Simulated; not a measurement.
# CsNa2: which structure is lowest, part 3 of 4

2 trial structures of CsNa2 are relaxed, then compared.

DFT PBE, scalar-relativistic, plane waves, PAW.

## 4. A further run, with the input changed

input.yaml reads:

```yaml
crystal:
  lattice:
    - [7.774205027, 0.0, 0.0]
    - [-3.8871025135, 6.7326590476, 0.0]
    - [0.0, 0.0, 12.9652210623]
  atoms:
    - { symbol: Cs, position: [0.6666666667, 0.3333333333, 0.9376943783] }
    - { symbol: Cs, position: [0.3333333333, 0.6666666667, 0.0623056217] }
    - { symbol: Cs, position: [0.3333333333, 0.6666666667, 0.4376943783] }
    - { symbol: Cs, position: [0.6666666667, 0.3333333333, 0.5623056217] }
    - { symbol: Na, position: [0.0, 0.0, 0.0] }
    - { symbol: Na, position: [0.0, 0.0, 0.5] }
    - { symbol: Na, position: [0.1645526873, 0.3291053747, 0.75] }
    - { symbol: Na, position: [0.6708946253, 0.8354473127, 0.75] }
    - { symbol: Na, position: [0.1645526873, 0.8354473127, 0.75] }
    - { symbol: Na, position: [0.8354473127, 0.6708946253, 0.25] }
    - { symbol: Na, position: [0.3291053747, 0.1645526873, 0.25] }
    - { symbol: Na, position: [0.8354473127, 0.1645526873, 0.25] }
basis:
  ecutwfc: 420
  ecutrho_ratio: 1
kpoints:
  mp_grid: { grid: [6, 6, 4] }
hamiltonian:
  xc: pbe
scf:
  occupations: { method: gaussian, width: 0.1 }
  max_iter: 80
output:
  forces: true
  eigenvalues: true
  stress: true
```

On the command line:

```console
> dft run input.yaml --threads 1 --pin off --max-ram 2560MiB --backend cpu --events-out ev --progress --plain --runs-dir out
```

Log, cut to the lines that bear on the results:

```text
Warning: basis.ecutrho_ratio = 1 (ecutrho = 420 eV) is below the records' recommended 1680 eV
settings of this run that can trade accuracy for cost: basis.ecutrho_ratio < 4. Do not mix this run's numbers with those of runs without the same settings; the input reference describes each key
Warning: RAYON_NUM_THREADS=1 ignored (pool sized by the plan → 1); use --threads N
[...]
Pseudopotentials: kind: paw
Pseudopotential: Cs, paw, valence charge 9, recommended cutoff 420 eV (normal), Cs.paw
[...]
  atom   7  Na     0.00000000     0.02213217    -0.00000000
  atom   8  Na    -0.01916702    -0.01106608     0.00000000
[...]
--- Stress (GPa, compression-positive) ---
        1.285122      -0.000000      -0.000000
       -0.000000       1.285122      -0.000000
       -0.000000      -0.000000       1.299085
  P = ⅓ Tr σ = 1.2898 GPa (12.898 kbar)
--- Band table (eV; the first three rows and the last of 21) ---
[...]
settings of this run that can trade accuracy for cost: basis.ecutrho_ratio < 4. Do not mix this run's numbers with those of runs without the same settings; the input reference describes each key
```

Run time: 80 s. Hardware: 1 thread of Arm Neoverse V1, shared host; peak memory 1 GiB.

## 5. Can this result be trusted?

The run converged and reported no error, with warnings (cutoff below recommended). Its log warns: «basis.ecutrho_ratio = 1 (ecutrho = 420 eV) is below the records' recommended 1680 eV»

The suspect setting: basis.ecutrho_ratio is 1. The grid or cutoff for the density and potential is too coarse for the wavefunction basis: a density holds Fourier components up to twice the waves' wavevector.

The way back: delete basis.ecutrho_ratio (the default then holds).

| run | ending | energy change | pressure (GPa) | gap (eV) | force (eV/Å) | cycles | time |
| --- | --- | --- | --- | --- | --- | --- | --- |
| step 3 | converged | 0 | 0.0 | 0.00 | 0.00 | - | 4.8 min |
| altered | converged | -106.9 meV/atom | 1.3 | 0.00 | 0.02 | 10 | 80 s |

Changing the numerical grids moves the energy by -106.9 meV/atom, and the pressure goes from 0.0 to 1.3 GPa and the largest force goes from 0.00 to 0.02 eV/Å. The log warns that the cutoff is under what these potentials recommend, so the shift holds truncation error.

## 6. Candidate B: TbCd2 type (P6/mmm, No. 191)

It takes space group P6/mmm (No. 191, hexagonal). Conventional cell: a = 6.031 Å, b = 6.031 Å, c = 4.242 Å, α = 90.00°, β = 90.00°, γ = 120.00°. Cs (site symmetry 6/mmm) has 12 Na at 4.08 Å and 2 Cs at 4.24 Å as nearest neighbours. Around Na (site symmetry -6m2) lie 3 Na at 3.48 Å.

```
Cs Na
1.0
     6.03091    0.00000    0.00000
    -3.01546    5.22292    0.00000
     0.00000    0.00000    4.24193
Cs Na
1 2
Direct
  0.00000 0.00000 0.00000
  0.33333 0.66667 0.50000
  0.66667 0.33333 0.50000
```

## 7. A first look at the start (candidate B)

input.yaml reads:

```yaml
crystal:
  lattice:
    - [6.0309122647, 0.0, 0.0]
    - [-3.0154561324, 5.2229232293, 0.0]
    - [0.0, 0.0, 4.2419277824]
  atoms:
    - { symbol: Cs, position: [0.0, 0.0, 0.0] }
    - { symbol: Na, position: [0.3333333333, 0.6666666667, 0.5] }
    - { symbol: Na, position: [0.6666666667, 0.3333333333, 0.5] }
basis:
  ecutwfc: 420
kpoints:
  mp_grid: { grid: [6, 6, 4] }
hamiltonian:
  xc: pbe
scf:
  occupations: { method: gaussian, width: 0.1 }
  lower_state_search: "off"
output:
  forces: true
  stress: true
  eigenvalues: true
```

On the command line:

```console
> dft run input.yaml --threads 1 --pin off --max-ram 2560MiB --backend cpu --events-out ev --progress --plain --runs-dir out
```

Log, cut to the lines that bear on the results:

```text
[...]
SCF converged after 8 iterations
Free energy (F): -8643.276462 eV
[...]
E sigma→0 (E₀):  -8643.273949 eV
Entropy (-TS):   -0.005027 eV (-1.676 meV/atom)
Fermi energy:    3.494519 eV
[...]
--- Forces (eV/Å), atoms counted from 1 ---
  atom   1  Cs     0.00000000     0.00000000     0.00000000
  atom   2  Na    -0.00000000     0.00000000     0.00000000
  atom   3  Na     0.00000000    -0.00000000     0.00000000
[...]
--- Stress (GPa, compression-positive) ---
        2.034384       0.000000       0.000000
       -0.000000       2.034384       0.000000
        0.000000       0.000000       1.780382
  P = ⅓ Tr σ = 1.9497 GPa (19.497 kbar)
--- Band table (eV; the first three rows and the last of 21) ---
  k-point 0: bands = ["-49.4036", "-49.4011", "-21.3449", "-21.3449", "-21.3253", "-21.3195", "-21.3188", "-21.3188", "-19.6742", "-6.5250", "-6.5250", "-6.2627", "0.7960", "4.5473", "4.5473", "5.0187", "6.2188", "7.2387"]
[...]
```

Run time: 3 s. Hardware: 1 thread of Arm Neoverse V1, shared host; peak memory 0.37 GiB.

The probe gives pressure 1.9 GPa, largest force 0.00 eV/Å, gap on this mesh none (metal). The gap decides the next run's mesh: 12×12×12 points.

## 8. The relaxation (candidate B)

input.yaml, as its differences from that of step 7:

```diff
@@ -12,3 +12,3 @@
 kpoints:
-  mp_grid: { grid: [6, 6, 4] }
+  mp_grid: { grid: [12, 12, 12] }
 hamiltonian:
@@ -17,3 +17,2 @@
   occupations: { method: gaussian, width: 0.1 }
-  lower_state_search: "off"
 output:
@@ -22 +21,6 @@
   eigenvalues: true
+relax:
+  adjacent_minimum: "off"
+  f_tol: 0.01
+  max_steps: 80
+  cell: { stress_tol: 0.05 }
```

On the command line:

```console
> dft run input.yaml --threads 1 --pin off --max-ram 2560MiB --backend cpu --events-out ev --progress --plain --runs-dir out
```

Log:

```text
Warning: RAYON_NUM_THREADS=1 ignored (pool sized by the plan → 1); use --threads N
[... 9 set-up lines as earlier in the session ...]
Crystal: 3 atoms, lattice volume = 133.616 Å³
Basis set: ecut = 420 eV, 2601 PW (Γ), exchange–correlation on 90×90×60 points (8 copies of the dense FFT grid, shifted against one another)
Bands: 18, of which v1, the nominal top of the filled ones, is band 14 counted from 1 (13 counted from 0)
[... 1 set-up line as earlier in the session ...]
Space group: P6/mmm (ITA 191), of the structure as read, at distance tolerance 5.1e-5 Å
k-points: 133 of 1728
[... 8 set-up lines as earlier in the session ...]
SCF iter   1: F=—  HF=-8643.282726 eV  |F-HF|=—  |Δ(HF+E_count)|=         —  Δρ=1.77e-3  dr2=1.99e-2  ethr=1.77e-3  ⟨swp⟩=6.2  Hψ=12280  notcnv=0
preconditioner: auto → Kerker (q_TF=auto, 2.090 Å⁻¹)  [metal: Δε(μ)=0.005 eV  Ē_g=2.855 eV  σ=0.100 eV  W_gap=0.03  n_scr=26 (ndim 8)  ℏωp=5.6 eV  f_vac=0.000  D(μ)=1.43/eV (n_scr^D=6)]
SCF iter   2: F=—  HF=-8643.279930 eV  |F-HF|=—  |Δ(HF+E_count)|=   2.80e-3  Δρ=1.38e-3  dr2=1.27e-2  ethr=7.37e-5  ⟨swp⟩=1.0  Hψ=3462  notcnv=0
SCF iter   3: F=—  HF=-8643.276732 eV  |F-HF|=—  |Δ(HF+E_count)|=   3.20e-3  Δρ=8.60e-4  dr2=3.60e-3  ethr=4.72e-5  ⟨swp⟩=1.7  Hψ=2493  notcnv=0  defer=2
SCF iter   4: F=—  HF=-8643.275277 eV  |F-HF|=—  |Δ(HF+E_count)|=   1.45e-3  Δρ=2.91e-4  dr2=1.02e-4  ethr=1.33e-5  ⟨swp⟩=2.1  Hψ=2792  notcnv=0  defer=3
SCF iter   5: F=—  HF=-8643.275264 eV  |F-HF|=—  |Δ(HF+E_count)|=   1.32e-5  Δρ=1.70e-4  dr2=1.66e-5  ethr=3.76e-7  ⟨swp⟩=2.0  Hψ=4188  notcnv=0  defer=3
SCF iter   6: F=—  HF=-8643.275236 eV  |F-HF|=—  |Δ(HF+E_count)|=   2.81e-5  Δρ=4.04e-5  dr2=1.46e-6  ethr=6.13e-8  ⟨swp⟩=2.0  Hψ=3443  notcnv=0  defer=3
SCF iter   7: F=-8643.275236 eV  HF=-8643.275236 eV  |F-HF|=1.66e-8  |Δ(HF+E_count)|=   2.91e-8  Δρ=4.18e-6  dr2=4.43e-8  ethr=3.70e-10  ⟨swp⟩=4.7  Hψ=12282  notcnv=0
SCF 1 converged in 7 iterations: F = -8643.275236 eV  dr2 = 4.43e-8
relax step   1: F+E_penalty+E_count = -8643.27523609 eV  Δ(F+E_penalty+E_count) = +0.000e0 eV  max|allowed force component| = 2.313e-18 eV/Å  Δτ_max = 0.0000 Å  P = +1.964 GPa  Ω = 133.616 Å³  (7 SCF iters, dr2 threshold 1.00e-7 eV, accepted)
Crystal: 3 atoms, lattice volume = 141.519 Å³
Basis set: ecut = 420 eV, 2781 PW (Γ), exchange–correlation on 90×90×60 points (8 copies of the dense FFT grid, shifted against one another)
[... 2 set-up lines as earlier in the session ...]
iter 1 solved again at ethr=2.00e-6 eV; its pass at ethr=3.10e-3 eV (dr2=5.39e-4 eV) is discarded
SCF iter   1: F=—  HF=-8643.360422 eV  |F-HF|=—  |Δ(HF+E_count)|=         —  Δρ=4.75e-4  dr2=6.87e-4  ethr=2.00e-6  ⟨swp⟩=2.2  Hψ=16335  notcnv=0
preconditioner: auto → Kerker (q_TF=auto, 2.070 Å⁻¹)  [metal: Δε(μ)=0.001 eV  Ē_g=2.762 eV  σ=0.100 eV  W_gap=0.01  n_scr=26 (ndim 8)  ℏωp=5.4 eV  f_vac=0.000  D(μ)=1.43/eV (n_scr^D=6)]
SCF iter   2: F=—  HF=-8643.360301 eV  |F-HF|=—  |Δ(HF+E_count)|=   1.21e-4  Δρ=2.92e-4  dr2=3.36e-4  ethr=2.00e-6  ⟨swp⟩=2.0  Hψ=3793  notcnv=0
SCF iter   3: F=—  HF=-8643.360209 eV  |F-HF|=—  |Δ(HF+E_count)|=   9.24e-5  Δρ=9.63e-5  dr2=4.49e-5  ethr=1.24e-6  ⟨swp⟩=2.0  Hψ=2925  notcnv=0
SCF iter   4: F=—  HF=-8643.360192 eV  |F-HF|=—  |Δ(HF+E_count)|=   1.63e-5  Δρ=4.78e-5  dr2=9.61e-6  ethr=1.66e-7  ⟨swp⟩=3.0  Hψ=3956  notcnv=0
SCF iter   5: F=—  HF=-8643.360190 eV  |F-HF|=—  |Δ(HF+E_count)|=   2.68e-6  Δρ=1.25e-5  dr2=5.57e-7  ethr=3.56e-8  ⟨swp⟩=2.0  Hψ=2601  notcnv=0
SCF iter   6: F=-8643.360190 eV  HF=-8643.360190 eV  |F-HF|=4.34e-9  |Δ(HF+E_count)|=   1.20e-7  Δρ=3.09e-6  dr2=2.28e-8  ethr=1.11e-9  ⟨swp⟩=5.5  Hψ=9835  notcnv=0
SCF 2 converged in 6 iterations: F = -8643.360190 eV  dr2 = 2.28e-8
relax step   2: F+E_penalty+E_count = -8643.36018954 eV  Δ(F+E_penalty+E_count) = -8.495e-2 eV  max|allowed force component| = 1.156e-18 eV/Å  Δτ_max = 0.0000 Å  P = +1.400 GPa  Ω = 141.519 Å³  energy of the carried Pulay correction = -6.028e-5 eV  (6 SCF iters, dr2 threshold 3.00e-7 eV, accepted)
Crystal: 3 atoms, lattice volume = 160.845 Å³
Basis set: ecut = 420 eV, 3135 PW (Γ), exchange–correlation on 90×90×60 points (8 copies of the dense FFT grid, shifted against one another)
iter 1 solved again at ethr=7.36e-6 eV; its pass at ethr=3.10e-3 eV (dr2=1.99e-3 eV) is discarded
SCF iter   1: F=—  HF=-8643.468935 eV  |F-HF|=—  |Δ(HF+E_count)|=         —  Δρ=8.70e-4  dr2=2.61e-3  ethr=7.36e-6  ⟨swp⟩=2.1  Hψ=16552  notcnv=0
preconditioner: auto → Kerker (q_TF=auto, 2.026 Å⁻¹)  [metal: Δε(μ)=0.010 eV  Ē_g=2.630 eV  σ=0.100 eV  W_gap=0.06  n_scr=26 (ndim 8)  ℏωp=5.1 eV  f_vac=0.000  D(μ)=1.43/eV (n_scr^D=6)]
SCF iter   2: F=—  HF=-8643.468500 eV  |F-HF|=—  |Δ(HF+E_count)|=   4.35e-4  Δρ=5.42e-4  dr2=1.31e-3  ethr=7.36e-6  ⟨swp⟩=1.9  Hψ=3678  notcnv=0
SCF iter   3: F=—  HF=-8643.468157 eV  |F-HF|=—  |Δ(HF+E_count)|=   3.43e-4  Δρ=1.81e-4  dr2=1.93e-4  ethr=4.85e-6  ⟨swp⟩=2.0  Hψ=2918  notcnv=0
SCF iter   4: F=—  HF=-8643.468164 eV  |F-HF|=—  |Δ(HF+E_count)|=   6.50e-6  Δρ=9.31e-5  dr2=4.63e-5  ethr=7.13e-7  ⟨swp⟩=2.8  Hψ=3949  notcnv=0
SCF iter   5: F=—  HF=-8643.468151 eV  |F-HF|=—  |Δ(HF+E_count)|=   1.34e-5  Δρ=2.42e-5  dr2=2.64e-6  ethr=1.71e-7  ⟨swp⟩=2.0  Hψ=2601  notcnv=0
SCF iter   6: F=-8643.468150 eV  HF=-8643.468150 eV  |F-HF|=1.71e-8  |Δ(HF+E_count)|=   5.25e-7  Δρ=6.13e-6  dr2=1.03e-7  ethr=1.11e-9  ⟨swp⟩=4.2  Hψ=11910  notcnv=0
SCF 3 converged in 6 iterations: F = -8643.468150 eV  dr2 = 1.03e-7
relax step   3: F+E_penalty+E_count = -8643.46815011 eV  Δ(F+E_penalty+E_count) = -1.080e-1 eV  max|allowed force component| = 2.120e-18 eV/Å  Δτ_max = 0.0000 Å  P = +0.441 GPa  Ω = 160.845 Å³  energy of the carried Pulay correction = -1.944e-4 eV  (6 SCF iters, dr2 threshold 3.00e-7 eV, accepted)
[... from here on, the SCF cycles and remarks between the steps are left out ...]
relax step   4: F+E_penalty+E_count = -8643.48457576 eV  Δ(F+E_penalty+E_count) = -1.643e-2 eV  max|allowed force component| = 1.542e-18 eV/Å  Δτ_max = 0.0000 Å  P = +0.066 GPa  Ω = 171.538 Å³  energy of the carried Pulay correction = -2.618e-4 eV  (6 SCF iters, dr2 threshold 3.00e-7 eV, accepted)
relax step   5: F+E_penalty+E_count = -8643.48537848 eV  Δ(F+E_penalty+E_count) = -8.027e-4 eV  max|allowed force component| = 1.181e-18 eV/Å  Δτ_max = 0.0000 Å  P = +0.003 GPa  Ω = 173.721 Å³  energy of the carried Pulay correction = -2.753e-4 eV  (5 SCF iters, dr2 threshold 5.67e-8 eV, accepted)
relax step   6: F+E_penalty+E_count = -8643.48619580 eV  Δ(F+E_penalty+E_count) = -8.173e-4 eV  max|allowed force component| = 1.735e-18 eV/Å  Δτ_max = 0.0000 Å  P = +0.004 GPa  Ω = 174.134 Å³  energy of the carried Pulay correction = -2.788e-4 eV  (5 SCF iters, dr2 threshold 2.01e-8 eV, accepted)
relax step   7: F+E_penalty+E_count = -8643.48659278 eV  Δ(F+E_penalty+E_count) = -3.970e-4 eV  max|allowed force component| = 8.192e-19 eV/Å  Δτ_max = 0.0000 Å  P = +0.001 GPa  Ω = 174.614 Å³  energy of the carried Pulay correction = -2.825e-4 eV  (5 SCF iters, dr2 threshold 7.69e-9 eV, accepted)
relax step   8: F+E_penalty+E_count = -8643.48667031 eV  Δ(F+E_penalty+E_count) = -7.754e-5 eV  max|allowed force component| = 3.855e-19 eV/Å  Δτ_max = 0.0000 Å  P = -0.000 GPa  Ω = 174.897 Å³  energy of the carried Pulay correction = -2.848e-4 eV  (8 SCF iters, accepted)
relax step   9: F+E_penalty+E_count = -8643.49204323 eV  Δ(F+E_penalty+E_count) = -5.373e-3 eV  max|allowed force component| = 3.506e-31 eV/Å  Δτ_max = 0.0000 Å  P = +0.081 GPa  Ω = 174.897 Å³  stress off target by 9.21e-2 GPa  SCF on the basis re-selected at this cell (its energy is not comparable with the rows above)  (10 SCF iters)
relax step  10: F+E_penalty+E_count = -8643.49305643 eV  Δ(F+E_penalty+E_count) = -1.013e-3 eV  max|allowed force component| = 1.542e-18 eV/Å  Δτ_max = 0.0000 Å  P = +0.022 GPa  Ω = 177.781 Å³  energy of the carried Pulay correction = -2.318e-5 eV  (6 SCF iters, dr2 threshold 2.12e-8 eV, accepted)
relax step  11: F+E_penalty+E_count = -8643.49321746 eV  Δ(F+E_penalty+E_count) = -1.610e-4 eV  max|allowed force component| = 5.782e-19 eV/Å  Δτ_max = 0.0000 Å  P = -0.002 GPa  Ω = 179.227 Å³  energy of the carried Pulay correction = -3.883e-5 eV  (9 SCF iters, accepted)
relax step  12: F+E_penalty+E_count = -8643.49322906 eV  Δ(F+E_penalty+E_count) = -1.159e-5 eV  max|allowed force component| = 1.927e-18 eV/Å  Δτ_max = 0.0000 Å  P = -0.003 GPa  Ω = 179.423 Å³  energy of the carried Pulay correction = -4.144e-5 eV  (8 SCF iters, accepted)
iter 1 solved again at ethr=1.24e-7 eV; its pass at ethr=3.10e-3 eV (dr2=3.36e-5 eV) is discarded
SCF iter   1: F=—  HF=-8643.490138 eV  |F-HF|=—  |Δ(HF+E_count)|=         —  Δρ=2.25e-4  dr2=4.64e-6  ethr=1.24e-7  ⟨swp⟩=3.4  Hψ=20131  notcnv=0
preconditioner: auto → Kerker (q_TF=auto, 1.990 Å⁻¹)  [metal: Δε(μ)=0.008 eV  Ē_g=2.555 eV  σ=0.100 eV  W_gap=0.05  n_scr=26 (ndim 8)  ℏωp=4.8 eV  f_vac=0.000  D(μ)=1.62/eV (n_scr^D=6)]
SCF iter   2: F=—  HF=-8643.492564 eV  |F-HF|=—  |Δ(HF+E_count)|=   2.43e-3  Δρ=1.13e-4  dr2=4.92e-7  ethr=1.72e-8  ⟨swp⟩=2.0  Hψ=3822  notcnv=0
SCF iter   3: F=—  HF=-8643.493215 eV  |F-HF|=—  |Δ(HF+E_count)|=   6.51e-4  Δρ=2.59e-5  dr2=9.93e-8  ethr=1.82e-9  ⟨swp⟩=2.1  Hψ=3970  notcnv=0
SCF iter   4: F=—  HF=-8643.493248 eV  |F-HF|=—  |Δ(HF+E_count)|=   3.31e-5  Δρ=4.39e-6  dr2=4.60e-8  ethr=3.68e-10  ⟨swp⟩=2.0  Hψ=3777  notcnv=0
SCF iter   5: F=—  HF=-8643.493249 eV  |F-HF|=—  |Δ(HF+E_count)|=   6.82e-7  Δρ=1.51e-6  dr2=1.79e-8  ethr=1.70e-10  ⟨swp⟩=1.0  Hψ=2394  notcnv=0
SCF iter   6: F=—  HF=-8643.493249 eV  |F-HF|=—  |Δ(HF+E_count)|=   2.20e-9  Δρ=8.00e-7  dr2=5.34e-9  ethr=6.62e-11  ⟨swp⟩=1.0  Hψ=2394  notcnv=0
SCF iter   7: F=—  HF=-8643.493249 eV  |F-HF|=—  |Δ(HF+E_count)|=  6.00e-10  Δρ=2.33e-7  dr2=4.63e-10  ethr=1.98e-11  ⟨swp⟩=2.0  Hψ=2595  notcnv=0
SCF iter   8: F=—  HF=-8643.493249 eV  |F-HF|=—  |Δ(HF+E_count)|=  3.64e-12  Δρ=1.86e-7  dr2=2.91e-10  ethr=1.71e-12  ⟨swp⟩=1.0  Hψ=2394  notcnv=0
SCF iter   9: F=—  HF=-8643.493249 eV  |F-HF|=—  |Δ(HF+E_count)|=  2.55e-11  Δρ=8.60e-8  dr2=6.07e-11  ethr=1.08e-12  ⟨swp⟩=1.0  Hψ=2394  notcnv=0
SCF iter  10: F=-8643.493249 eV  HF=-8643.493249 eV  |F-HF|=0.00e0  |Δ(HF+E_count)|=  5.46e-12  Δρ=7.43e-9  dr2=2.33e-13  ethr=1.00e-12  ⟨swp⟩=5.8  Hψ=10079  notcnv=0
SCF 13 converged in 10 iterations: F = -8643.493249 eV  dr2 = 2.33e-13
relax step  13: F+E_penalty+E_count = -8643.49324880 eV  Δ(F+E_penalty+E_count) = -1.975e-5 eV  max|allowed force component| = 1.879e-18 eV/Å  Δτ_max = 0.0000 Å  P = -0.004 GPa  Ω = 179.423 Å³  stress off target by 5.27e-3 GPa  SCF on the basis re-selected at this cell (its energy is not comparable with the rows above)  (10 SCF iters)
basis re-selected at this cell: Δ(F+E_penalty+E_count) = -1.975e-5 eV, ΔP = -0.001 GPa vs the last step (what re-selecting the basis moved, of the pressure what is left beyond the Pulay correction that the steps carried, after the strain that the cell walked since its last selection, with what the two solves' SCF thresholds leave and, on support functions, any second-order correction that the steps lacked; it is no measure of the basis error at this ecutwfc). This SCF's stress stands 5.27e-3 GPa from its target on what of the cell is left free (relax.cell.stress_tol is 5.00e-2 GPa) and its largest allowed force component is 1.88e-18 eV/Å (relax.f_tol is 1.00e-2 eV/Å): within both
SCF converged after 10 iterations
Free energy (F): -8643.493249 eV
Harris-Foulkes:  -8643.493249 eV  (|F-HF|=0.00e0)
Internal energy: -8643.485124 eV  (E = F + TS)
E sigma→0 (E₀):  -8643.489186 eV
Entropy (-TS):   -0.008125 eV (-2.708 meV/atom)
Fermi energy:    2.084810 eV
--- Per-component energies (eV) ---
  E_band       = -568.226920
  E_kinetic    = 381.438535
  E_local      = -3433.969996  (includes V_loc(G=0)·N_el)
  E_nonlocal   = 260.310322
  E_hartree    = 1273.997465
  E_xc         = -249.638710
  E_vxc        = -223.193044  (∫ρ·V_xc dr)
  E_paw        = -5593.120200  (= ΣΔE_a)
  E_vpaw       = -100.807616  (= ΣTr[D̂ρ^β])
  E_aug_tail   = -0.000062  (compensation charges beyond the density's cutoff)
  E_ewald      = -1282.502478
  E_smearing   = -0.008125  (= −TS)
  E_closure    = -0.000000  (closes the sum)
  Σ components = -8643.493249   (vs F -8643.493249, Δ=0.00e0)
--- Forces (eV/Å), atoms counted from 1 ---
  atom   1  Cs     0.00000000     0.00000000     0.00000000
  atom   2  Na    -0.00000000    -0.00000000     0.00000000
  atom   3  Na     0.00000000     0.00000000     0.00000000
  max |Σ_I F_I| component: 1.31e-31 eV/Å
--- Stress (GPa, compression-positive) ---
       -0.005265      -0.000000       0.000000
       -0.000000      -0.005265       0.000000
        0.000000       0.000000      -0.001019
  P = ⅓ Tr σ = -0.0038 GPa (-0.038 kbar)
--- Band table (eV; the first three rows and the last of 133) ---
  k-point 0: bands = ["-51.0897", "-51.0890", "-23.0150", "-23.0150", "-23.0137", "-23.0116", "-23.0046", "-23.0046", "-21.2818", "-8.0988", "-8.0988", "-8.0228", "-0.3023", "3.1784", "3.1784", "3.6265", "4.2675", "5.0003"]
  k-point 1: bands = ["-51.0897", "-51.0890", "-23.0150", "-23.0150", "-23.0138", "-23.0116", "-23.0046", "-23.0046", "-21.2810", "-8.0967", "-8.0967", "-8.0410", "-0.2461", "3.2201", "3.2201", "3.6615", "4.3139", "4.8482"]
  k-point 2: bands = ["-51.0897", "-51.0890", "-23.0150", "-23.0150", "-23.0140", "-23.0118", "-23.0046", "-23.0046", "-21.2787", "-8.0910", "-8.0910", "-8.0902", "-0.0809", "3.3447", "3.3447", "3.6429", "4.4526", "4.5376"]
  k-point 132: bands = ["-51.0893", "-51.0893", "-23.0160", "-23.0136", "-23.0136", "-23.0097", "-23.0097", "-23.0034", "-21.2690", "-8.2770", "-8.0786", "-8.0786", "1.9609", "1.9609", "3.1125", "3.1125", "3.4632", "4.1109"]
--- Relaxed structure (11 steps of the walk, 11 accepted, 2 SCFs on fresh bases) ---
  F+E_penalty+E_count = -8643.49324880 eV   max|allowed force component| = 1.879e-18 eV/Å   (the final SCF, on the basis selected at the relaxed cell)
  cell:  # Å, volume = 179.4228 Å³
    - [6.5841598802260295, 3.151585528418355e-11, 0.0]
    - [-3.2920799401403085, 5.702049718838291, 0.0]
    - [0.0, 0.0, 4.779100394572218]
  atoms:
    - { symbol: Cs, position: [-9.173340934703748e-35, -4.3532466314997566e-35, 0.0] }
    - { symbol: Na, position: [0.3333333333333334, 0.6666666666666667, 0.5] }
    - { symbol: Na, position: [0.6666666666666666, 0.3333333333333333, 0.5] }
```

Run time: 4.1 min. Hardware: 1 thread of Arm Neoverse V1, shared host; peak memory 0.66 GiB.

Relaxation path:

```
step  E - E(step 1) (eV/cell)  largest force component (eV/Å)  pressure (GPa)  volume (Å³)
   1                   0.0000                          0.0000            1.96       133.62
   2                  -0.0850                          0.0000            1.40       141.52
   3                  -0.1929                          0.0000            0.44       160.84
   4                  -0.2093                          0.0000            0.07       171.54
   5                  -0.2101                          0.0000            0.00       173.72
   6                  -0.2110                          0.0000            0.00       174.13
   7                  -0.2114                          0.0000            0.00       174.61
   8                  -0.2114                          0.0000            0.00       174.90
   9                  -0.2168                          0.0000            0.08       174.90
  10                  -0.2178                          0.0000            0.02       177.78
  11                  -0.2180                          0.0000            0.00       179.23
  12                  -0.2180                          0.0000            0.00       179.42
  13                  -0.2180                          0.0000            0.00       179.42
```

Step 1 is the start. Steps 9, 13 each repeat the geometry before them on a plane-wave basis chosen anew, so the energy can jump there without any move.

|  | before | after | change |
| --- | --- | --- | --- |
| a (Å) | 6.031 | 6.584 | +9.2 % |
| b (Å) | 6.031 | 6.584 | +9.2 % |
| c (Å) | 4.242 | 4.779 | +12.7 % |
| volume (Å³/atom) | 44.54 | 59.81 | +34.3 % |
| shortest distance (Å) | 3.482 | 3.801 | +9.2 % |
| space group (0.01 Å) | P6/mmm | P6/mmm | same |

Forces and stress were held to the start's 24 operations: a distortion of lower symmetry was not tested.

(Part 3 of 4 ends here.)
